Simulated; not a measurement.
# C2H6AlFO: single points with varied inputs, part 2 of 2

Gaussian basis; the settings change from run to run. Earlier steps stand in the parts before.

### 9 PBE-QIDH/6-31G

This run has atoms shaken by 0.08 Å.

Contents of in.yaml:

```yaml
crystal:
  periodic: [false, false, false]
  atoms:
    - {symbol: C, position_ang: [-0.903489, 0.171073, -1.232357]}
    - {symbol: C, position_ang: [-0.613555, 0.735446, 0.191021]}
    - {symbol: Al, position_ang: [0.762658, -0.060359, 0.975823]}
    - {symbol: O, position_ang: [1.511841, -1.462452, 0.330452]}
    - {symbol: F, position_ang: [1.144494, 0.303786, 2.662290]}
    - {symbol: H, position_ang: [-1.201572, -0.808189, -1.173844]}
    - {symbol: H, position_ang: [-1.708907, 0.649470, -1.732450]}
    - {symbol: H, position_ang: [-0.101914, 0.117862, -2.004151]}
    - {symbol: H, position_ang: [-1.387112, 0.538365, 0.876988]}
    - {symbol: H, position_ang: [-0.351653, 1.701288, -0.007602]}
    - {symbol: H, position_ang: [2.488694, -1.950039, 0.742535]}
basis:
  gaussian: {orbitals: 6-31G}
hamiltonian: {xc: {name: PBE-QIDH}}
output: {forces: true}
```

Command:

```console
dft run in.yaml --threads 4 --pin off --events-out ev --progress --plain --max-ram 10444MiB
```

Output, cut to the lines that bear on the results:

```text
Functional definition: PBE-QIDH
  name "PBE-QIDH"
  cite "Brémond, Sancho-García, Pérez-Jiménez & Adamo, J. Chem. Phys. 141, 031101 (2014) doi:10.1063/1.4890314"
  cite "Perdew, Burke & Ernzerhof, Phys. Rev. Lett. 77, 3865 (1996) doi:10.1103/PhysRevLett.77.3865"
[...]
737 factors; integrals over basis functions are off by at most 2.0e-4 eV
[...]
mean field -13508.58433444 eV, -496.4313178434 hartree, gradient 2.6e-6 eV, S^2 0.000000; 0 other end points of the search recorded, 0 dependent functions left out
9 core orbitals not correlated: weight in the atoms' cores, before any rotation towards them, 1.000 or more for the frozen orbitals, at most 0.000 for the correlated occupied ones
reference -13508.58434842 eV, -496.4313183570 hartree; 15, 15 occupied and 37, 37 virtual orbitals, 737 factors
second order -14.78934547 eV of doubles, -0.00000000 eV of singles
[...]
Atom 1 at    -0.613555     0.735446     0.191021 Å, force    -0.957248    -1.291066    -3.742720 eV/Å
Atom 2 at     0.762658    -0.060359     0.975823 Å, force     3.082476    -1.665198     3.371332 eV/Å
Atom 3 at     1.511841    -1.462452     0.330452 Å, force     5.265068    -2.607265     1.779363 eV/Å
Atom 4 at     1.144494     0.303786     2.662290 Å, force    -0.119414    -0.165801    -1.285979 eV/Å
Atom 5 at    -1.201572    -0.808189    -1.173844 Å, force    -0.824935    -2.853568     0.382916 eV/Å
Atom 6 at    -1.708907     0.649470    -1.732450 Å, force    -0.895388     1.014663    -0.210197 eV/Å
Atom 7 at    -0.101914     0.117862    -2.004151 Å, force     0.147072     0.582915     1.084694 eV/Å
Atom 8 at    -1.387112     0.538365     0.876988 Å, force    -1.722451     0.623138     0.545697 eV/Å
Atom 9 at    -0.351653     1.701288    -0.007602 Å, force    -0.082511     3.394572     0.399295 eV/Å
Atom 10 at     2.488694    -1.950039     0.742535 Å, force    -4.788353     2.244140    -1.997107 eV/Å
Dipole moment:     0.055181     0.089716    -0.348772 e Å
```

Wall time 1.7 s (4 threads of Arm Neoverse V2, shared host).

Largest force 6.139 eV/Å, dipole 1.75 D.

### 10 SPW92/def2-TZVPP

This run has charge +1, multiplicity 2, a point charge of -1.00 e beside it, the search for lower states set to full.

Contents of in.yaml:

```yaml
crystal:
  periodic: [false, false, false]
  atoms:
    - {symbol: C, position_ang: [-0.899708, 0.186682, -1.220807]}
    - {symbol: C, position_ang: [-0.558308, 0.711519, 0.173930]}
    - {symbol: Al, position_ang: [0.863775, -0.228360, 1.100572]}
    - {symbol: O, position_ang: [1.656495, -1.532424, 0.375190]}
    - {symbol: F, position_ang: [1.327646, 0.231512, 2.620375]}
    - {symbol: H, position_ang: [-1.218628, -0.857679, -1.192499]}
    - {symbol: H, position_ang: [-1.706414, 0.763481, -1.682270]}
    - {symbol: H, position_ang: [-0.038867, 0.232781, -1.891627]}
    - {symbol: H, position_ang: [-1.444207, 0.690935, 0.820586]}
    - {symbol: H, position_ang: [-0.278375, 1.771276, 0.128398]}
    - {symbol: H, position_ang: [2.362091, -2.026624, 0.788754]}
basis:
  gaussian: {orbitals: def2-TZVPP, point_charges: [{charge: -1.00, position_ang: [5.821, -0.230, 0.435]}]}
total_charge: 1
magnetization: {spin_polarized: true, initial_magnetization: 1}
hamiltonian: {xc: {name: SPW92}}
scf: {lower_state_search: full}
output: {forces: true}
```

The command is unchanged.

Output, cut to the lines that bear on the results:

```text
Functional definition: SPW92
  name "SPW92"
  cite "Dirac, Proc. Camb. Phil. Soc. 26, 376 (1930) doi:10.1017/S0305004100016108"
  cite "Slater, Phys. Rev. 81, 385 (1951) doi:10.1103/PhysRev.81.385"
  cite "Perdew & Wang, Phys. Rev. B 45, 13244 (1992) doi:10.1103/PhysRevB.45.13244"
[...]
1290 factors; their error is unknown
[...]
mean field -13451.16797835 eV, -494.3213056752 hartree, gradient 2.3e-6 eV, S^2 0.751657; 6 other end points of the search recorded, 0 dependent functions left out
[...]
reference -13451.16801912 eV, -494.3213071737 hartree; 24, 23 occupied and 226, 227 virtual orbitals, 1290 factors
Total energy: -13451.16801912 eV, -494.3213071737 hartree
Atom 0 at    -0.899708     0.186682    -1.220807 Å, force     1.873997    -0.761946     2.056444 eV/Å
Atom 1 at    -0.558308     0.711519     0.173930 Å, force    -2.347540     0.655081    -2.439799 eV/Å
Atom 2 at     0.863775    -0.228360     1.100572 Å, force     1.816427    -0.141362     1.151997 eV/Å
Atom 3 at     1.656495    -1.532424     0.375190 Å, force    -1.372500     0.597057    -0.690950 eV/Å
Atom 4 at     1.327646     0.231512     2.620375 Å, force    -0.635827    -0.086345    -0.774760 eV/Å
Atom 5 at    -1.218628    -0.857679    -1.192499 Å, force    -0.441042    -0.269530    -0.028546 eV/Å
Atom 6 at    -1.706414     0.763481    -1.682270 Å, force    -0.574486     0.560646    -0.191055 eV/Å
Atom 7 at    -0.038867     0.232781    -1.891627 Å, force     0.209430     0.304296    -0.415195 eV/Å
Atom 8 at    -1.444207     0.690935     0.820586 Å, force    -0.030973    -0.518653     0.635682 eV/Å
Atom 9 at    -0.278375     1.771276     0.128398 Å, force     0.873851     0.231627     0.198827 eV/Å
Atom 10 at     2.362091    -2.026624     0.788754 Å, force     1.162555    -0.494032     0.474950 eV/Å
Dipole moment:    -0.179499     0.041196    -0.574543 e Å
```

Wall time 12 s (4 threads of Arm Neoverse V2, shared host); peak memory 0.79 GiB.

Largest force 3.449 eV/Å, ⟨S²⟩ 0.752.

### 11 All runs side by side

```csv
level,charge,multiplicity,geometry,functions,energy (eV),time
r2SCAN50/6-31G*,0,1,relaxed,91,-13529.873,1.9 s
B3LYP/ANO-RCC-VTZP,1,2,shaken,238,-13547.695,9.5 s
SPW92/def2-SVPD,0,1,relaxed,158,-13448.472,0.9 s
B2GP-PLYP/aug-cc-pVDZ,0,3,shaken,173,-13512.736,6.5 s
revPBE/def2-TZVP,1,2,relaxed,197,-13526.491,11 s
BLYP/def2-SVPD,0,1,"relaxed, point charge",158,-13528.357,3.6 s
r2SCAN0/cc-pVTZ,0,1,relaxed,238,-13534.551,3.4 s
PBE-QIDH/6-31G,0,1,shaken,61,-13513.514,1.7 s
SPW92/def2-TZVPP,1,2,"relaxed, point charge",250,-13451.168,12 s
```

### 12 Summary of results

What follows sums up all 2 parts.

| quantity | value |
| --- | --- |
| runs | 9 |
| quickest | SPW92/def2-SVPD, 0.9 s |
| slowest | SPW92/def2-TZVPP, 12 s |
| spread of total energies, same state and geometry | 86.1 eV |
| dipole, same state and geometry | 0.46 to 0.85 D |

In words: Run time spans a factor of 13, from SPW92/def2-SVPD to SPW92/def2-TZVPP. The jobs differ in tasks and options as well as level. The totals spread over 86 eV; they can't be compared across methods or bases. At the PBE0-D4/def2-TZVP geometry and in the same state, the sound runs without point charges leave forces up to 0.86 eV/Å (SPW92/def2-SVPD), against 6.1 eV/Å where the atoms were moved. At that geometry and state the dipole changes by 84 % between the lowest and highest value.
